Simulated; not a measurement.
# GaPH2 (singlet): trial inputs and their diagnosis

3 inputs are run for GaPH2 (singlet) as typed; the log has to tell whether the result can be used and what must change.

Method: the settings change from run to run; program: unnamed code, Gaussian basis.

26 further runs of the same task are left out: 10 for a known fault of the program, 5 that didn't finish, 11 set aside as unsound or not needed.

### 1 What is computed

The geometry is a PBE0/def2-TZVP stationary point (not a proven minimum). No spin-orbit coupling is included. The filled d shell of Ga may be among the frozen orbitals whatever the setting's name suggests; the logs give the count.

4 atoms, charge 0, spin multiplicity 1.

Atoms are counted from 1 here; the program's logs count them from 0.

Bond lengths: P1–Ga2 2.206 Å, Ga2–H3 1.566 Å, Ga2–H4 1.566 Å. Angles: P1–Ga2–H3 118.9°, P1–Ga2–H4 118.9°, H3–Ga2–H4 122.1°.

### 2 Attempt 1

Input file in.yaml:

```yaml
crystal:
  periodic: [false, false, false]
  atoms:
    - {symbol: P, position_ang: [0.000000, 0.000000, 1.555575]}
    - {symbol: Ga, position_ang: [0.000000, 0.000000, -0.650327]}
    - {symbol: H, position_ang: [0.000000, -1.370553, -1.408428]}
    - {symbol: H, position_ang: [0.000000, 1.370553, -1.408428]}
basis:
  gaussian: {orbitals: cc-pVDZ}
correlation: {method: fic_mrcisd_q, electrons: outside_noble_gas, active_space: {window: {electrons: 2, orbitals: 2}, places: [1, 2]}}
accuracy: high
```

On the command line:

```console
$ dft run in.yaml --threads 1 --pin off --events-out ev --progress --plain --max-ram 2393MiB
```

Standard output:

```text
Error: invalid value for `correlation.active_space`: name one of window, places and ras
```

Run time: 0.03 s. Hardware: 1 thread of Arm Neoverse V2, shared host.

**Diagnosis.** The run was refused. The active space is defined twice. Cure: keep one definition.

### 3 Attempt 2

Input file in.yaml:

```yaml
crystal:
  periodic: [false, false, false]
  atoms:
    - {symbol: P, position_ang: [0.000000, 0.000000, 1.555575]}
    - {symbol: Ga, position_ang: [0.000000, 0.000000, -0.650327]}
    - {symbol: H, position_ang: [0.000000, -1.370553, -1.408428]}
    - {symbol: H, position_ang: [0.000000, 1.370553, -1.408428]}
basis:
  gaussian: {orbitals: cc-pVDZ}
magnetization: {spin_polarized: false}
correlation: {method: mp2, frozen_orbitals: {P: 20}}
scf: {lower_state_search: full}
output: {forces: true}
```

The command is unchanged.

Standard output:

```text
Functional definition: HF
  name "HF"
  cite "Fock, Z. Phys. 61, 126 (1930) doi:10.1007/BF01340294"
  parent pbe
  exchange = exact_x
  correlation = 0
Error: "frozen_orbitals" has no count for Ga
```

Wall time 0.03 s (1 thread of Arm Neoverse V2, shared host).

What is wrong: The run was refused. The frozen-orbital counts are incomplete or too large. Fix: leave frozen_orbitals out, or give each element a count that its core has.

(Part 1 of 2 ends here.)
